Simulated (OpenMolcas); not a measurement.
# Ir⁶⁺ among point charges: CASSCF and CASPT2 levels and susceptibility, part 2 of 2

Aim: the splitting of the states of Ir⁶⁺ in the field of 4 point charges, its lowest levels with spin-orbit coupling and its magnetic susceptibility.

OpenMolcas 26.06; ANO-RCC-VTZP, DKH2, active space 3 electrons in 5 orbitals (5d), orbitals: per spin and parity. Surroundings: 4 point charges of -1.25 e arranged as a tetrahedron (Td), 2.02 Å from the ion. Earlier steps stand in the parts before.

## (6) CASPT2: IPEA 0.25, imaginary shift 0.1 (closed shells correlated: 4f 5s 5p)

File a.inp:

```
>>> COPY JOB001 $Project.JobIph
&CASPT2
Multistate=10 1 2 3 4 5 6 7 8 9 10
NoMult
Frozen=23
IPEA=0.25
Imaginary=0.1
MaxIter=60
WThr=0.0 0.3 0.05
PrWF=0.5
NoMix
>>> COPY JOB002 $Project.JobIph
&CASPT2
Multistate=40 1 2 3 4 5 6 7 8 9 10 11 12 13 14 15 16 17 18 19 20 21 22
23 24 25 26 27 28 29 30 31 32 33 34 35 36 37 38 39 40
NoMult
Frozen=23
IPEA=0.25
Imaginary=0.1
MaxIter=60
WThr=0.0 0.3 0.05
PrWF=0.5
NoMix
```

Standard output:

```text
Orbital specifications:
      -----------------------

      Symmetry species                           1
                                                 a
      Frozen orbitals                           23
      Inactive orbitals                         11
      Active orbitals                            5
      Secondary orbitals                        45
      Deleted orbitals                           0
      Number of basis functions                 84
Type of calculation                        SS-CASPT2
      Fock operator                              state-specific
      IPEA shift                                 0.25
      Real shift                                 0.00
      Imaginary shift                            0.10
      The input orbitals will be transformed to quasi-canonical
Reference energy:      -17810.3709711991
      E2 (Non-variational):      -0.4241487496
      Shift correction:          -0.0000727970
      E2 (Variational):          -0.4242215466
      Total energy:          -17810.7951927457
      Residual norm:              0.0000003987
      Reference weight:           0.95108
      Contributions to the CASPT2 correlation energy
      Active & Virtual Only:         -0.0142829958
      One Inactive Excited:          -0.1354993825
      Two Inactive Excited:          -0.2743663713
Reference energy:      -17810.3709711991
      E2 (Non-variational):      -0.4248125469
      Shift correction:          -0.0000735114
      E2 (Variational):          -0.4248860583
      Total energy:          -17810.7958572574
      Residual norm:              0.0000004836
      Reference weight:           0.95086
      Contributions to the CASPT2 correlation energy
      Active & Virtual Only:         -0.0144627345
      One Inactive Excited:          -0.1358074786
      Two Inactive Excited:          -0.2745423338
::    CASPT2 Root  1     Total energy: -17810.79519275
::    CASPT2 Root  2     Total energy: -17810.79585726
::    CASPT2 Root  3     Total energy: -17810.79515334
::    CASPT2 Root  4     Total energy: -17810.79017952
::    CASPT2 Root  5     Total energy: -17810.78965018
::    CASPT2 Root  6     Total energy: -17810.78981958
::    CASPT2 Root  7     Total energy: -17810.78044462
::    CASPT2 Root  8     Total energy: -17810.73558793
::    CASPT2 Root  9     Total energy: -17810.73559119
::    CASPT2 Root 10     Total energy: -17810.73559617
Orbital specifications:
      -----------------------

      Symmetry species                           1
                                                 a
      Frozen orbitals                           23
      Inactive orbitals                         11
      Active orbitals                            5
      Secondary orbitals                        45
      Deleted orbitals                           0
      Number of basis functions                 84
Type of calculation                        SS-CASPT2
      Fock operator                              state-specific
      IPEA shift                                 0.25
      Real shift                                 0.00
      Imaginary shift                            0.10
      The input orbitals will be transformed to quasi-canonical
Reference energy:      -17810.2973512688
      E2 (Non-variational):      -0.4329748948
      Shift correction:          -0.0000864821
      E2 (Variational):          -0.4330613770
      Total energy:          -17810.7304126458
      Residual norm:              0.0000004412
      Reference weight:           0.94851
      Contributions to the CASPT2 correlation energy
      Active & Virtual Only:         -0.0210008997
      One Inactive Excited:          -0.1359038156
      Two Inactive Excited:          -0.2760701795
Reference energy:      -17810.2973512688
      E2 (Non-variational):      -0.4330506597
      Shift correction:          -0.0000889448
      E2 (Variational):          -0.4331396045
      Total energy:          -17810.7304908733
      Residual norm:              0.0000004336
      Reference weight:           0.94839
      Contributions to the CASPT2 correlation energy
      Active & Virtual Only:         -0.0210602929
      One Inactive Excited:          -0.1359199098
      Two Inactive Excited:          -0.2760704570
::    CASPT2 Root  1     Total energy: -17810.73041265
::    CASPT2 Root  2     Total energy: -17810.73049087
::    CASPT2 Root  3     Total energy: -17810.73027793
::    CASPT2 Root  4     Total energy: -17810.73021419
::    CASPT2 Root  5     Total energy: -17810.73025655
::    CASPT2 Root  6     Total energy: -17810.72899380
::    CASPT2 Root  7     Total energy: -17810.72899735
::    CASPT2 Root  8     Total energy: -17810.72896977
::    CASPT2 Root  9     Total energy: -17810.72689625
::    CASPT2 Root 10     Total energy: -17810.71551090
::    CASPT2 Root 11     Total energy: -17810.71579989
::    CASPT2 Root 12     Total energy: -17810.71555474
::    CASPT2 Root 13     Total energy: -17810.70793478
::    CASPT2 Root 14     Total energy: -17810.70793711
::    CASPT2 Root 15     Total energy: -17810.70797597
::    CASPT2 Root 16     Total energy: -17810.70732997
::    CASPT2 Root 17     Total energy: -17810.70738538
::    CASPT2 Root 18     Total energy: -17810.70740549
::    CASPT2 Root 19     Total energy: -17810.70565131
::    CASPT2 Root 20     Total energy: -17810.70550957
::    CASPT2 Root 21     Total energy: -17810.70211687
::    CASPT2 Root 22     Total energy: -17810.70211791
::    CASPT2 Root 23     Total energy: -17810.70211547
::    CASPT2 Root 24     Total energy: -17810.70084247
::    CASPT2 Root 25     Total energy: -17810.70117013
::    CASPT2 Root 26     Total energy: -17810.69952337
::    CASPT2 Root 27     Total energy: -17810.69949709
::    CASPT2 Root 28     Total energy: -17810.69950004
::    CASPT2 Root 29     Total energy: -17810.65370746
::    CASPT2 Root 30     Total energy: -17810.65372215
```

This run took 27 s in all on 1 thread of Arm Neoverse V2, shared host.

SS-CASPT2: lowest energy less the reference's lowest, -0.4244 hartree; reference weights 0.944 to 0.951.

States without spin-orbit coupling:

```csv
state,degeneracy,E (cm-1),free-ion L (%)
4T1,3,0,F (100)
4T2,3,1211,F (100)
4A2,1,3283,F (100)
4T1,3,13127,P (100)
2E,2,14255,G (85)
2T2,3,14299,G (98)
2T1,3,14576,G (93)
2A1,1,15035,G (100)
2T1,3,17510,P (66)
2T1,3,19193,H (96)
2T2,3,19320,H (89)
2E,2,19713,H (88)
2T1,3,20474,H (64)
2E,2,20717,D (95)
2T2,3,21046,D (89)
2T1,3,31095,F (99)
2T2,3,31285,F (100)
2A2,1,31626,F (100)
2T2,3,50419,D (100)
2E,2,50649,D (100)
```

With spin-orbit coupling:

| E (cm-1) | Degeneracy | Label | 2S+1 | g |
| --- | --- | --- | --- | --- |
| 0 | 4 | Γ8 | 4 |  |
| 7950 | 2 | Γ7 | 4 | 1.87 1.87 1.87 |
| 8640 | 4 | Γ8 | 4 |  |
| 14340 | 2 | Γ7 | 4 | 3.63 3.63 3.63 |
| 14570 | 4 | Γ8 | 4 |  |
| 14620 | 2 | Γ6 | 4 | 2.57 2.57 2.57 |
| 16880 | 4 | Γ8 | 4 |  |
| 17490 | 2 | Γ6 | 2 | 4.19 4.19 4.19 |
| 18150 | 4 | Γ8 | 4 |  |
| 18580 | 4 | Γ8 | 2 |  |
| 19950 | 2 | Γ6 | 4 | 2.08 2.08 2.08 |
| 27480 | 2 | Γ7 | 2 | 2.91 2.91 2.91 |
| 27850 | 4 | Γ8 | 2 |  |
| 27990 | 2 | Γ6 | 2 | 1.84 1.84 1.84 |
| 28930 | 2 | Γ6 | 2 | 3.58 3.58 3.58 |
| 29070 | 4 | Γ8 | 2 |  |
| 29580 | 4 | Γ8 | 4 |  |
| 29590 | 2 | Γ7 | 4 | 2.57 2.57 2.57 |
| 29820 | 4 | Γ8 | 2 |  |
| 33970 | 4 | Γ8 | 2 |  |
| 35610 | 2 | Γ6 | 2 | 1.29 1.29 1.29 |
| 38130 | 4 | Γ8 | 2 |  |
| 38170 | 2 | Γ6 | 2 | 3.96 3.96 3.96 |
| 38490 | 4 | Γ8 | 2 |  |

Powder χT (cm³ K/mol): 0.12 at 2 K, 0.12 at 5 K, 0.12 at 10 K, 0.12 at 20 K, 0.12 at 50 K, 0.12 at 100 K, 0.12 at 150 K, 0.13 at 200 K, 0.13 at 250 K, 0.13 at 300 K.

A ligand-field fit to the states below 45000 cm-1 gives 10Dq = -1779 cm-1, B = 815 cm-1 and C = 3551 cm-1 (C/B = 4.36), with a deviation of 309 cm-1.

## (7) The methods side by side

A. CASSCF
B. SS-CASPT2, IPEA 0.25, imaginary shift 0.1 (closed shells correlated: 4f 5s 5p)

```csv
method,ground state,first state of that spin (cm-1),first gap with spin-orbit (cm-1),χT at 300 K
A,4T1,4T2 1416,7496.8,0.12
B,4T1,4T2 1211,7952.6,0.13
```

## (8) Outcome

What follows sums up all 2 parts.

| quantity | value |
| --- | --- |
| method | SS-CASPT2, IPEA 0.25, imaginary shift 0.1 (closed shells correlated: 4f 5s 5p) |
| spin-free ground state | 4T1, 3-fold in its orbital part |
| first state of the same spin within the active space | 4T2 at 1210 cm⁻¹ |
| lowest level | 4-fold Γ8 |
| next level | 7952.6 cm⁻¹ |
| χT at 300 K | 0.13 cm³ K/mol |
| effective moment at 300 K | 1.02 μB |

Cost by method:

```csv
method,time of its own steps,time with the reference
A. CASSCF,13 s,13 s
"B. SS-CASPT2, IPEA 0.25, imaginary shift 0.1, +4f 5s 5p",27 s,40 s
```

Times are of one thread on a shared host.

**Reading.** The spin-free ground state (4T1) comes to 100 % from free-ion F terms and keeps the highest spin of the shell. χT at 300 K is 0.13, against 1.88 cm³ K/mol for the spin alone, so spin-orbit coupling lowers it. A ligand-field fit to the states below 45000 cm-1 gives 10Dq = -1779 cm-1, B = 815 cm-1 and C = 3551 cm-1 (C/B = 4.36), with a deviation of 309 cm-1. CASPT2 does not keep the components of a term degenerate, and the means are used. The field of point charges can differ much from that of real complexes. This is an electrostatic model: the charges have no orbitals.
